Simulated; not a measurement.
# TmCdBr: a closer look at a trial structure

The task, for TmCdBr: compute bands, density of states and charges.

Program: an electronic-structure code. Level of theory: DFT PBE, scalar-relativistic, plane waves, PAW; 4f electrons in the core of a trivalent norm-conserving potential. These are calculated values, not measurements.

1 further run of the same task is left out (set aside as unsound or not needed). Runs told in other sessions of the task aren't counted.

### Step 1. The structure to begin with

The structure is hexagonal, space group P-6m2 (No. 187). The conventional cell has a = 4.961 Å, b = 4.961 Å, c = 3.823 Å, α = 90.00°, β = 90.00°, γ = 120.00°. Around Tm (site symmetry -6m2) lie 3 Br at 2.86 Å. Cd (site symmetry -6m2) is surrounded by 6 Tm at 3.44 Å and 6 Br at 3.44 Å and 2 Cd at 3.82 Å. Br (site symmetry -6m2) has 3 Tm at 2.86 Å and 6 Cd at 3.44 Å in its first shell of neighbours.

Structure file:

```cif
data_structure
_symmetry_space_group_name_H-M 'P-6m2'
_symmetry_Int_Tables_number 187
_cell_length_a 4.9607
_cell_length_b 4.9607
_cell_length_c 3.8227
_cell_angle_alpha 90.000
_cell_angle_beta 90.000
_cell_angle_gamma 120.000
_cell_volume 81.47
loop_
_atom_site_label
_atom_site_type_symbol
_atom_site_symmetry_multiplicity
_atom_site_Wyckoff_symbol
_atom_site_fract_x
_atom_site_fract_y
_atom_site_fract_z
_atom_site_occupancy
Tm1 Tm 1 f 0.66667 0.33333 0.50000 1
Cd1 Cd 1 c 0.33333 0.66667 0.00000 1
Br1 Br 1 b 0.00000 0.00000 0.50000 1
```

The cell was relaxed beforehand at this level, from a database cell with other species swapped in; it needn't be the stable form of this composition. At a tolerance of 0.05 Å it has space group P-6m2 (No. 187); it has 27.16 Å³/atom, an uncorrected energy of -0.49 eV/atom over the elements.

### Step 2. Static run: bands, density of states and charges

input.yaml reads:

```yaml
crystal:
  lattice:
    - [4.9607250029, 0.0, 0.0]
    - [-2.4803625015, 4.2961138737, 0.0]
    - [0.0, 0.0, 3.8226766507]
  atoms:
    - { symbol: Tm, position: [0.6666666667, 0.3333333333, 0.5] }
    - { symbol: Cd, position: [0.3333333333, 0.6666666667, 0.0] }
    - { symbol: Br, position: [0.0, 0.0, 0.5] }
basis:
  ecutwfc: 690
kpoints:
  mp_grid: { grid: [12, 12, 12] }
  band_path:
    path:
      - [[0.0, 0.0, 0.0], [0.5, 0.0, 0.0], [0.33333333, 0.33333333, 0.0], [0.0, 0.0, 0.0], [0.0, 0.0, 0.5], [0.5, 0.0, 0.5], [0.33333333, 0.33333333, 0.5], [0.0, 0.0, 0.5]]
      - [[0.5, 0.0, 0.5], [0.5, 0.0, 0.0]]
      - [[0.33333333, 0.33333333, 0.5], [0.33333333, 0.33333333, 0.0]]
    npoints: 14
hamiltonian:
  xc: pbe
  pseudopotentials:
    kind: paw
    paw: { Tm: "pseudopotentials/pbe/nc/lanthanide_3plus/Tm.nc.paw" }
scf:
  occupations: { method: gaussian, width: 0.1 }
  n_extra_bands: 7
output:
  forces: true
  stress: true
  eigenvalues: true
  populations: true
  dos: { projected: true, de: 0.02, nscf_kmesh: { grid: [15, 15, 15] } }
  bader: true
```

The run is started by

```sh
dft run input.yaml --threads 1 --pin off --max-ram 2560MiB --backend cpu --events-out ev --progress --plain --runs-dir out
```

Log:

```text
Error: output.bader: true with hamiltonian.pseudopotentials: <unaugmented record beside PAW files> — this reads the all-electron partial waves of every species, and a norm-conserving record has none; drop the request, or put every species on PAW files
```

Wall time 0.05 s (1 thread of Arm Neoverse V2, shared host); peak memory 0.07 GiB.

The input was turned down before any cycle.

### Step 3. Static run: bands, density of states and charges

input.yaml: that of step 2 with these lines changed.

```diff
@@ -13,8 +13,2 @@
   mp_grid: { grid: [12, 12, 12] }
-  band_path:
-    path:
-      - [[0.0, 0.0, 0.0], [0.5, 0.0, 0.0], [0.33333333, 0.33333333, 0.0], [0.0, 0.0, 0.0], [0.0, 0.0, 0.5], [0.5, 0.0, 0.5], [0.33333333, 0.33333333, 0.5], [0.0, 0.0, 0.5]]
-      - [[0.5, 0.0, 0.5], [0.5, 0.0, 0.0]]
-      - [[0.33333333, 0.33333333, 0.5], [0.33333333, 0.33333333, 0.0]]
-    npoints: 14
 hamiltonian:
@@ -33,2 +27,6 @@
   dos: { projected: true, de: 0.02, nscf_kmesh: { grid: [15, 15, 15] } }
-  bader: true
+  bader: false
+  write_density: true
+  write_potential: true
+  elf: true
+  volumetric_format: npy
```

The run is started by

```sh
dft run input.yaml --threads 1 --pin off --max-ram 2560MiB --backend cpu --events-out ev --progress --plain --runs-dir out
```

Log:

```text
Warning: RAYON_NUM_THREADS=1 ignored (pool sized by the plan → 1); use --threads N
Tm: read from a norm-conserving record beside PAW files; such a site has no one-centre terms, and under a hybrid no exact exchange with its core (scaled_semilocal), whatever hamiltonian.pseudopotentials.frozen_core_exchange says
scf.n_extra_bands = 7 over 19 filled bands (N_el = 38.0): the run solves 26 bands
Engine: dft, aarch64-unknown-linux-gnu
Pseudopotentials: kind: paw
Pseudopotential: Tm, nc, valence charge 11, recommended cutoff 680.284656 eV (normal), <dir>
Pseudopotential: Cd, paw, valence charge 20, recommended cutoff 420 eV (normal), Cd.paw
Pseudopotential: Br, paw, valence charge 7, recommended cutoff 420 eV (normal), Br.paw
Functional definition: PBE
  parameter kappa = 0.804
  parameter beta = 0.06672455060314922
  exchange = pbe_x(kappa = kappa, mu = beta*pi^2/3)
  correlation = pbe_c(beta = beta)
Crystal: 3 atoms, lattice volume = 81.468 Å³
Basis set: ecut = 690 eV, 3413 PW (Γ), exchange–correlation on 90×90×72 points (8 copies of the dense FFT grid, shifted against one another)
Bands: 26, of which v1, the nominal top of the filled ones, is band 19 counted from 1 (18 counted from 0)
Symmetry: 12 space group operations
Space group: P-6m2 (ITA 187), of the structure as read, at distance tolerance 4.3e-5 Å
k-points: 133 of 1728 (time reversal used)
Non-local potential: Tm, projectors of the file, l = 0: 2, l = 1: 2, l = 2: 2, l = 3: 1
Non-local potential: Cd, projectors of the file, l = 0: 3, l = 1: 2, l = 2: 2, l = 3: 1
Non-local potential: Br, projectors of the file, l = 0: 2, l = 1: 2, l = 2: 2
PAW form: soft (Blöchl's): semilocal exchange-correlation on the pseudo side does not see the compensation charge
PAW one-centre angular grid: Cd, 590 points (default); XC on 64 Gauss nodes
PAW one-centre angular grid: Br, 110 points (default); XC on 64 Gauss nodes
Initial density: superposition of atomic densities (chi_scale 0.1, normalization cell, long waves kept (reshape's long-wave potential 0.00 eV rms))
Initial wavefunctions: pseudopotential atomic-orbital guess
Functional: x = pbe(κ = 0.804, μ = 0.2195149727645171), c = pbe(β = 0.06672455060314922)
SCF iter   1: F=—  HF=-12288.264623 eV  |F-HF|=—  |Δ(HF+E_count)|=         —  Δρ=4.69e-2  dr2=4.77e0  ethr=3.10e-3  ⟨swp⟩=5.8  Hψ=14120  notcnv=0  defer=1
preconditioner: auto → Kerker (q_TF=auto, 2.403 Å⁻¹)  [metal: Δε(μ)=0.012 eV  Ē_g=9.711 eV  σ=0.100 eV  W_gap=0.07  n_scr=20 (ndim 8)  ℏωp=19.3 eV  f_vac=0.000  D(μ)=2.54/eV (n_scr^D=20)]
SCF iter   2: F=—  HF=-12287.328008 eV  |F-HF|=—  |Δ(HF+E_count)|=   9.37e-1  Δρ=2.15e-2  dr2=1.22e0  ethr=3.10e-3  ⟨swp⟩=2.2  Hψ=5515  notcnv=0  defer=260
SCF iter   3: F=—  HF=-12286.997616 eV  |F-HF|=—  |Δ(HF+E_count)|=   3.30e-1  Δρ=6.50e-3  dr2=9.64e-2  ethr=3.10e-3  ⟨swp⟩=2.1  Hψ=4866  notcnv=0  defer=255
SCF iter   4: F=—  HF=-12286.972109 eV  |F-HF|=—  |Δ(HF+E_count)|=   2.55e-2  Δρ=2.95e-3  dr2=8.91e-3  ethr=2.54e-4  ⟨swp⟩=2.1  Hψ=5081  notcnv=0  defer=256
SCF iter   5: F=—  HF=-12286.970628 eV  |F-HF|=—  |Δ(HF+E_count)|=   1.48e-3  Δρ=1.21e-3  dr2=1.24e-3  ethr=2.34e-5  ⟨swp⟩=2.0  Hψ=5711  notcnv=0  defer=256
SCF iter   6: F=—  HF=-12286.970547 eV  |F-HF|=—  |Δ(HF+E_count)|=   8.02e-5  Δρ=2.97e-4  dr2=1.17e-4  ethr=3.26e-6  ⟨swp⟩=2.0  Hψ=5570  notcnv=0  defer=256
SCF iter   7: F=—  HF=-12286.970601 eV  |F-HF|=—  |Δ(HF+E_count)|=   5.34e-5  Δρ=7.63e-5  dr2=9.50e-6  ethr=3.07e-7  ⟨swp⟩=2.0  Hψ=4643  notcnv=0  defer=256
SCF iter   8: F=—  HF=-12286.970584 eV  |F-HF|=—  |Δ(HF+E_count)|=   1.64e-5  Δρ=1.45e-5  dr2=2.63e-7  ethr=2.50e-8  ⟨swp⟩=2.0  Hψ=4689  notcnv=0  defer=258
SCF iter   9: F=-12286.970584 eV  HF=-12286.970584 eV  |F-HF|=3.83e-9  |Δ(HF+E_count)|=   1.81e-9  Δρ=2.90e-6  dr2=1.19e-8  ethr=2.63e-10  ⟨swp⟩=16.2  Hψ=26490  notcnv=0
SCF 1 converged in 9 iterations: F = -12286.970584 eV  dr2 = 1.19e-8
NSCF: frozen V_eff on 216 k-points
SCF converged after 9 iterations
Free energy (F): -12286.970584 eV
Harris-Foulkes:  -12286.970584 eV  (|F-HF|=3.83e-9)
Internal energy: -12286.956190 eV  (E = F + TS)
E sigma→0 (E₀):  -12286.963387 eV
Entropy (-TS):   -0.014394 eV (-4.798 meV/atom)
Fermi energy:    9.931831 eV
--- Per-component energies (eV) ---
  E_band       = -634.929731
  E_kinetic    = 948.680986
  E_local      = -4591.540905  (includes V_loc(G=0)·N_el)
  E_nonlocal   = 84.111395
  E_hartree    = 2004.804927
  E_xc         = -757.755500
  E_vxc        = -535.360713  (∫ρ·V_xc dr)
  E_paw        = -6328.907807  (= ΣΔE_a)
  E_vpaw       = -550.429579  (= ΣTr[D̂ρ^β])
  E_aug_tail   = 0.000001  (compensation charges beyond the density's cutoff)
  E_ewald      = -3646.349288
  E_smearing   = -0.014394  (= −TS)
  E_closure    = 0.000000  (closes the sum)
  Σ components = -12286.970584   (vs F -12286.970584, Δ=0.00e0)
--- Forces (eV/Å), atoms counted from 1 ---
  atom   1  Tm     0.00000000     0.00000000     0.00000000
  atom   2  Cd     0.00000000    -0.00000000     0.00000000
  atom   3  Br     0.00000000    -0.00000000     0.00000000
  max |Σ_I F_I| component: 1.48e-16 eV/Å
--- Stress (GPa, compression-positive) ---
       -0.004921       0.000000       0.000000
        0.000000      -0.004921       0.000000
        0.000000       0.000000       0.017528
  P = ⅓ Tr σ = 0.0026 GPa (0.026 kbar)
--- Band table (eV; the first three rows and the last of 133) ---
  k-point 0: bands = ["-92.7490", "-53.7963", "-53.7963", "-53.7959", "-43.8295", "-16.6424", "-16.6424", "-16.4078", "-6.9796", "1.2573", "1.3222", "1.3222", "1.4004", "1.4004", "4.3349", "4.3349", "5.1652", "6.2028", "10.2643", "11.3783", "11.3783", "12.6849", "12.6849", "14.4601", "15.2828", "15.2828"]
  k-point 1: bands = ["-92.7490", "-53.7963", "-53.7963", "-53.7960", "-43.8293", "-16.6416", "-16.6416", "-16.4151", "-6.9670", "1.2725", "1.3207", "1.3207", "1.3923", "1.3923", "4.3588", "4.3588", "5.0707", "6.2736", "10.3614", "11.3387", "11.3387", "12.6530", "12.6530", "14.2654", "15.3307", "15.3307"]
  k-point 2: bands = ["-92.7490", "-53.7962", "-53.7962", "-53.7961", "-43.8287", "-16.6395", "-16.6395", "-16.4352", "-6.9320", "1.3133", "1.3133", "1.3133", "1.3742", "1.3742", "4.4245", "4.4245", "4.8172", "6.4970", "10.6165", "11.2116", "11.2116", "12.6230", "12.6230", "13.6659", "15.3597", "15.3597"]
  k-point 132: bands = ["-92.7490", "-53.7968", "-53.7962", "-53.7962", "-43.8262", "-16.6569", "-16.6406", "-16.5151", "-6.6314", "1.1579", "1.3372", "1.3570", "1.3956", "1.5185", "4.3519", "4.4890", "4.6208", "7.0039", "9.2820", "9.9633", "11.0708", "12.4742", "13.3752", "13.7912", "14.7570", "15.2954"]
--- Löwdin populations: 3 sites ---
  site symbol       q [e]
     0     Tm     11.1990
     1     Cd     19.3164
     2     Br      7.0577
  spilling = 0.011235 (of n_electrons = 38.000000)
```

Wall time 99 s (1 thread of Arm Neoverse V2, shared host); peak memory 0.86 GiB.

Site by site:

| atom | Löwdin electrons |
| --- | --- |
| Tm1 | 11.20 |
| Cd2 | 19.32 |
| Br3 | 7.06 |

The Löwdin counts miss 0.43 of the 38 electrons, which the atomic orbitals do not span, so they are no charges.

States per cell in windows of 1 eV, from dos.tsv and pdos.tsv (zero at the Fermi level):

| from | to | total | Tm 6s | Tm 5d | Cd 5s | Br 4p |
| --- | --- | --- | --- | --- | --- | --- |
| -8 | -7 | 0.00 | 0.00 | 0.00 | 0.00 | 0.00 |
| -7 | -6 | 1.27 | 0.18 | 0.11 | 0.18 | 0.75 |
| -6 | -5 | 3.58 | 0.10 | 0.39 | 0.14 | 2.83 |
| -5 | -4 | 0.82 | 0.02 | 0.08 | 0.05 | 0.65 |
| -4 | -3 | 0.50 | 0.02 | 0.02 | 0.05 | 0.39 |
| -3 | -2 | 1.66 | 0.07 | 0.35 | 0.77 | 0.41 |
| -2 | -1 | 0.58 | 0.16 | 0.23 | 0.09 | 0.07 |
| -1 | 0 | 1.58 | 0.34 | 0.80 | 0.05 | 0.05 |
| 0 | 1 | 2.33 | 0.10 | 1.52 | 0.05 | 0.10 |
| 1 | 2 | 1.89 | 0.05 | 1.30 | 0.02 | 0.09 |
| 2 | 3 | 3.18 | 0.11 | 2.48 | 0.02 | 0.17 |
| 3 | 4 | 2.26 | 0.29 | 1.08 | 0.35 | 0.13 |
| 4 | 5 | 2.03 | 0.20 | 0.59 | 0.11 | 0.09 |

The solved bands begin to run out at 5.4 eV, so nothing above is shown.

A further 28 or so states lie below the table's range.

Density in a lattice plane of the grid's cell (edges 4.96 and 4.96 Å, at 0.500 of the third edge), which holds Tm and Br.

Values in e/Å³, 12 rows by 12 columns:
```
0.82 1.07 0.44 0.14 0.07 0.07 0.07 0.07 0.14 0.44 1.07 0.84
0.95 0.44 0.15 0.08 0.07 0.07 0.07 0.08 0.15 0.44 0.94 1.16
0.31 0.14 0.08 0.07 0.07 0.07 0.07 0.08 0.14 0.31 0.52 0.53
0.12 0.07 0.07 0.07 0.08 0.07 0.07 0.07 0.12 0.20 0.26 0.20
0.09 0.07 0.07 0.07 0.07 0.07 0.07 0.09 0.20 0.38 0.37 0.18
0.09 0.07 0.07 0.07 0.07 0.07 0.10 0.37 1.37 2.06 1.25 0.31
0.08 0.07 0.08 0.08 0.07 0.09 0.37 2.11 3.08 3.32 2.03 0.31
0.12 0.14 0.15 0.14 0.12 0.20 1.37 3.08 1.56 3.21 1.30 0.19
0.31 0.44 0.44 0.31 0.20 0.38 2.06 3.32 3.21 2.05 0.39 0.20
0.95 1.07 0.94 0.52 0.26 0.37 1.25 2.03 1.30 0.39 0.26 0.53
0.82 0.84 1.16 0.53 0.20 0.18 0.31 0.31 0.19 0.20 0.53 1.16
0.07 0.82 0.95 0.31 0.12 0.09 0.09 0.08 0.12 0.31 0.95 0.82
```
Columns run along the first of these edges and rows up along the second, over one cell in 12 and 12 even steps from the bottom left corner. Atoms in the plane (fractional): Tm at (0.67, 0.33), Br at (0.00, 0.00).

ELF in the same plane.

Ten even steps from ' ' (0.01) to '@' (0.89):
```
  ..++@@%%##++::................::++%%@@%%++    
==**%%%%##==::..................--**%%@@%%**--::
@@@@%%##==::......::::::::......--**%%@@@@%%%%%%
@@%%**--::......::::::::::......--++%%@@@@@@@@@@
##++--......::::::--::::::......--++##%%@@@@@@%%
--::......::::::----::::::......::--++********++
........::::--------::::::..........::::::::::..
    ..::::::--------::::....        ........    
  ....::::::::::::::::....    ..--==++++==--..  
  ....::::::::::::......  ..--**%%%%@@@@%%**::  
    ................    ..==##@@@@@@@@@@@@##--  
  ................    ..==%%@@%%++==##@@@@##::  
..::::::::::::::..  ..--##@@%%--..::**@@%%==..  
--==++++++++==--::....++%%@@**::::++%%@@**::..::
##%%%%%%%%####++--..::**@@@@##**##@@@@**::..--++
@@@@@@@@@@@@%%##--..::**@@@@@@@@@@%%++::..==##@@
@@####%%@@@@@@##--..::++##%%%%%%**==..::++%%@@@@
==::--**@@@@@@##--....::==++==--::..::++%%@@@@##
    ..++@@@@%%**::..    ......    ::++%%@@@@**..
    ..##@@@@##==..              ..==##@@@@##..  
```
Columns run along the first of these edges and rows up along the second, over one cell in 24 and 20 even steps from the bottom left corner. Atoms in the plane (fractional): Tm at (0.67, 0.33), Br at (0.00, 0.00).

Both are smooth fields of the valence electrons: close to the nuclei they are not physical.

Maxima of ELF outside the ion cores: 0.89 in the shell around Br, 0.9 Å from Br; 0.70 between the atoms, 1.9 Å from Tm.

### Step 4. Changing settings: ecutwfc left out

input.yaml: that of step 3 with these lines changed.

```diff
@@ -9,4 +9,2 @@
     - { symbol: Br, position: [0.0, 0.0, 0.5] }
-basis:
-  ecutwfc: 690
 kpoints:
@@ -20,13 +18,5 @@
   occupations: { method: gaussian, width: 0.1 }
-  n_extra_bands: 7
 output:
   forces: true
+  eigenvalues: true
   stress: true
-  eigenvalues: true
-  populations: true
-  dos: { projected: true, de: 0.02, nscf_kmesh: { grid: [15, 15, 15] } }
-  bader: false
-  write_density: true
-  write_potential: true
-  elf: true
-  volumetric_format: npy
```

The run is started by

```sh
dft run input.yaml --threads 1 --pin off --max-ram 2560MiB --backend cpu --events-out ev --progress --plain --runs-dir out
```

Log:

```text
Warning: RAYON_NUM_THREADS=1 ignored (pool sized by the plan → 1); use --threads N
Tm: read from a norm-conserving record beside PAW files; such a site has no one-centre terms, and under a hybrid no exact exchange with its core (scaled_semilocal), whatever hamiltonian.pseudopotentials.frozen_core_exchange says
[... 10 set-up lines as earlier in the session ...]
Crystal: 3 atoms, lattice volume = 81.468 Å³
Basis set: ecut = 680.284656 eV, 3281 PW (Γ), exchange–correlation on 90×90×72 points (8 copies of the dense FFT grid, shifted against one another)
Bands: 23, of which v1, the nominal top of the filled ones, is band 19 counted from 1 (18 counted from 0)
[... 2 set-up lines as earlier in the session ...]
k-points: 133 of 1728 (time reversal used)
[... 9 set-up lines as earlier in the session ...]
SCF iter   1: F=—  HF=-12288.263006 eV  |F-HF|=—  |Δ(HF+E_count)|=         —  Δρ=4.68e-2  dr2=4.77e0  ethr=3.10e-3  ⟨swp⟩=5.2  Hψ=11650  notcnv=0
preconditioner: auto → Kerker (q_TF=auto, 2.403 Å⁻¹)  [metal: Δε(μ)=0.012 eV  Ē_g=8.410 eV  σ=0.100 eV  W_gap=0.07  n_scr=20 (ndim 8)  ℏωp=19.3 eV  f_vac=0.000  D(μ)=2.54/eV (n_scr^D=20)]
SCF iter   2: F=—  HF=-12287.326679 eV  |F-HF|=—  |Δ(HF+E_count)|=   9.36e-1  Δρ=2.15e-2  dr2=1.22e0  ethr=3.10e-3  ⟨swp⟩=2.3  Hψ=5191  notcnv=0  defer=3
SCF iter   3: F=—  HF=-12286.996407 eV  |F-HF|=—  |Δ(HF+E_count)|=   3.30e-1  Δρ=6.49e-3  dr2=9.67e-2  ethr=3.10e-3  ⟨swp⟩=2.2  Hψ=4575  notcnv=0  defer=4
SCF iter   4: F=—  HF=-12286.970681 eV  |F-HF|=—  |Δ(HF+E_count)|=   2.57e-2  Δρ=2.95e-3  dr2=8.95e-3  ethr=2.55e-4  ⟨swp⟩=2.1  Hψ=4669  notcnv=0  defer=4
SCF iter   5: F=—  HF=-12286.969172 eV  |F-HF|=—  |Δ(HF+E_count)|=   1.51e-3  Δρ=1.21e-3  dr2=1.25e-3  ethr=2.36e-5  ⟨swp⟩=2.0  Hψ=5535  notcnv=0  defer=4
SCF iter   6: F=—  HF=-12286.969083 eV  |F-HF|=—  |Δ(HF+E_count)|=   8.82e-5  Δρ=2.96e-4  dr2=1.15e-4  ethr=3.28e-6  ⟨swp⟩=2.0  Hψ=5452  notcnv=0  defer=4
SCF iter   7: F=—  HF=-12286.969133 eV  |F-HF|=—  |Δ(HF+E_count)|=   4.99e-5  Δρ=7.58e-5  dr2=9.33e-6  ethr=3.03e-7  ⟨swp⟩=2.0  Hψ=4512  notcnv=0  defer=4
SCF iter   8: F=—  HF=-12286.969122 eV  |F-HF|=—  |Δ(HF+E_count)|=   1.10e-5  Δρ=1.45e-5  dr2=2.63e-7  ethr=2.46e-8  ⟨swp⟩=2.0  Hψ=4530  notcnv=0  defer=4
SCF iter   9: F=-12286.969122 eV  HF=-12286.969122 eV  |F-HF|=3.71e-9  |Δ(HF+E_count)|=  4.73e-11  Δρ=2.83e-6  dr2=1.14e-8  ethr=2.63e-10  ⟨swp⟩=6.5  Hψ=13758  notcnv=0
SCF 1 converged in 9 iterations: F = -12286.969122 eV  dr2 = 1.14e-8
SCF converged after 9 iterations
Free energy (F): -12286.969122 eV
Harris-Foulkes:  -12286.969122 eV  (|F-HF|=3.71e-9)
Internal energy: -12286.954728 eV  (E = F + TS)
E sigma→0 (E₀):  -12286.961925 eV
Entropy (-TS):   -0.014394 eV (-4.798 meV/atom)
Fermi energy:    9.931853 eV
--- Per-component energies (eV) ---
  E_band       = -634.928619
  E_kinetic    = 948.678924
  E_local      = -4591.541084  (includes V_loc(G=0)·N_el)
  E_nonlocal   = 84.115875
  E_hartree    = 2004.805217
  E_xc         = -757.755551
  E_vxc        = -535.360736  (∫ρ·V_xc dr)
  E_paw        = -6328.908823  (= ΣΔE_a)
  E_vpaw       = -550.431277  (= ΣTr[D̂ρ^β])
  E_aug_tail   = 0.000002  (compensation charges beyond the density's cutoff)
  E_ewald      = -3646.349288
  E_smearing   = -0.014394  (= −TS)
  E_closure    = -0.000000  (closes the sum)
  Σ components = -12286.969122   (vs F -12286.969122, Δ=0.00e0)
--- Forces (eV/Å), atoms counted from 1 ---
  atom   1  Tm     0.00000000     0.00000000     0.00000000
  atom   2  Cd     0.00000000     0.00000000     0.00000000
  atom   3  Br     0.00000000     0.00000000     0.00000000
  max |Σ_I F_I| component: 2.82e-16 eV/Å
--- Stress (GPa, compression-positive) ---
       -0.004693       0.000000       0.000000
        0.000000      -0.004693       0.000000
        0.000000       0.000000       0.017729
  P = ⅓ Tr σ = 0.0028 GPa (0.028 kbar)
--- Band table (eV; the first three rows and the last of 133) ---
  k-point 0: bands = ["-92.7491", "-53.7963", "-53.7963", "-53.7959", "-43.8296", "-16.6420", "-16.6420", "-16.4074", "-6.9796", "1.2573", "1.3222", "1.3222", "1.4004", "1.4004", "4.3349", "4.3349", "5.1652", "6.2028", "10.2643", "11.3784", "11.3784", "12.6849", "12.6849"]
  k-point 1: bands = ["-92.7491", "-53.7963", "-53.7963", "-53.7960", "-43.8293", "-16.6413", "-16.6413", "-16.4148", "-6.9670", "1.2725", "1.3207", "1.3207", "1.3923", "1.3923", "4.3588", "4.3588", "5.0707", "6.2736", "10.3614", "11.3387", "11.3387", "12.6530", "12.6530"]
  k-point 2: bands = ["-92.7491", "-53.7963", "-53.7963", "-53.7961", "-43.8288", "-16.6395", "-16.6395", "-16.4350", "-6.9320", "1.3133", "1.3133", "1.3133", "1.3741", "1.3741", "4.4245", "4.4245", "4.8172", "6.4970", "10.6166", "11.2116", "11.2116", "12.6230", "12.6230"]
  k-point 132: bands = ["-92.7490", "-53.7968", "-53.7962", "-53.7962", "-43.8262", "-16.6567", "-16.6405", "-16.5149", "-6.6314", "1.1579", "1.3372", "1.3570", "1.3956", "1.5185", "4.3519", "4.4890", "4.6208", "7.0039", "9.2820", "9.9633", "11.0709", "12.4742", "13.3752"]
```

Run time: 32 s. Hardware: 1 thread of Arm Neoverse V2, shared host; peak memory 0.62 GiB.

| run | ending | energy change | pressure (GPa) | gap (eV) | force (eV/Å) | cycles | time |
| --- | --- | --- | --- | --- | --- | --- | --- |
| step 3 | converged | 0 | 0.0 | 0.00 | 0.00 | 9 | 99 s |
| variant | converged | +0.5 meV/atom | 0.0 | 0.00 | 0.00 | 9 | 32 s |

Changing the cutoff hardly moves the energy: +0.5 meV/atom.

### Step 5. What came out

```
                 quantity                 value
                      gap          none (metal)
states at the Fermi level  3.93 per eV per cell
```

**Reading.** There is no gap at this level. These runs have no spin-orbit coupling; with Tm it would split and shift bands. The lanthanide's 4f electrons sit in the core of its potential, so it is trivalent by construction and shows no f bands or moments.

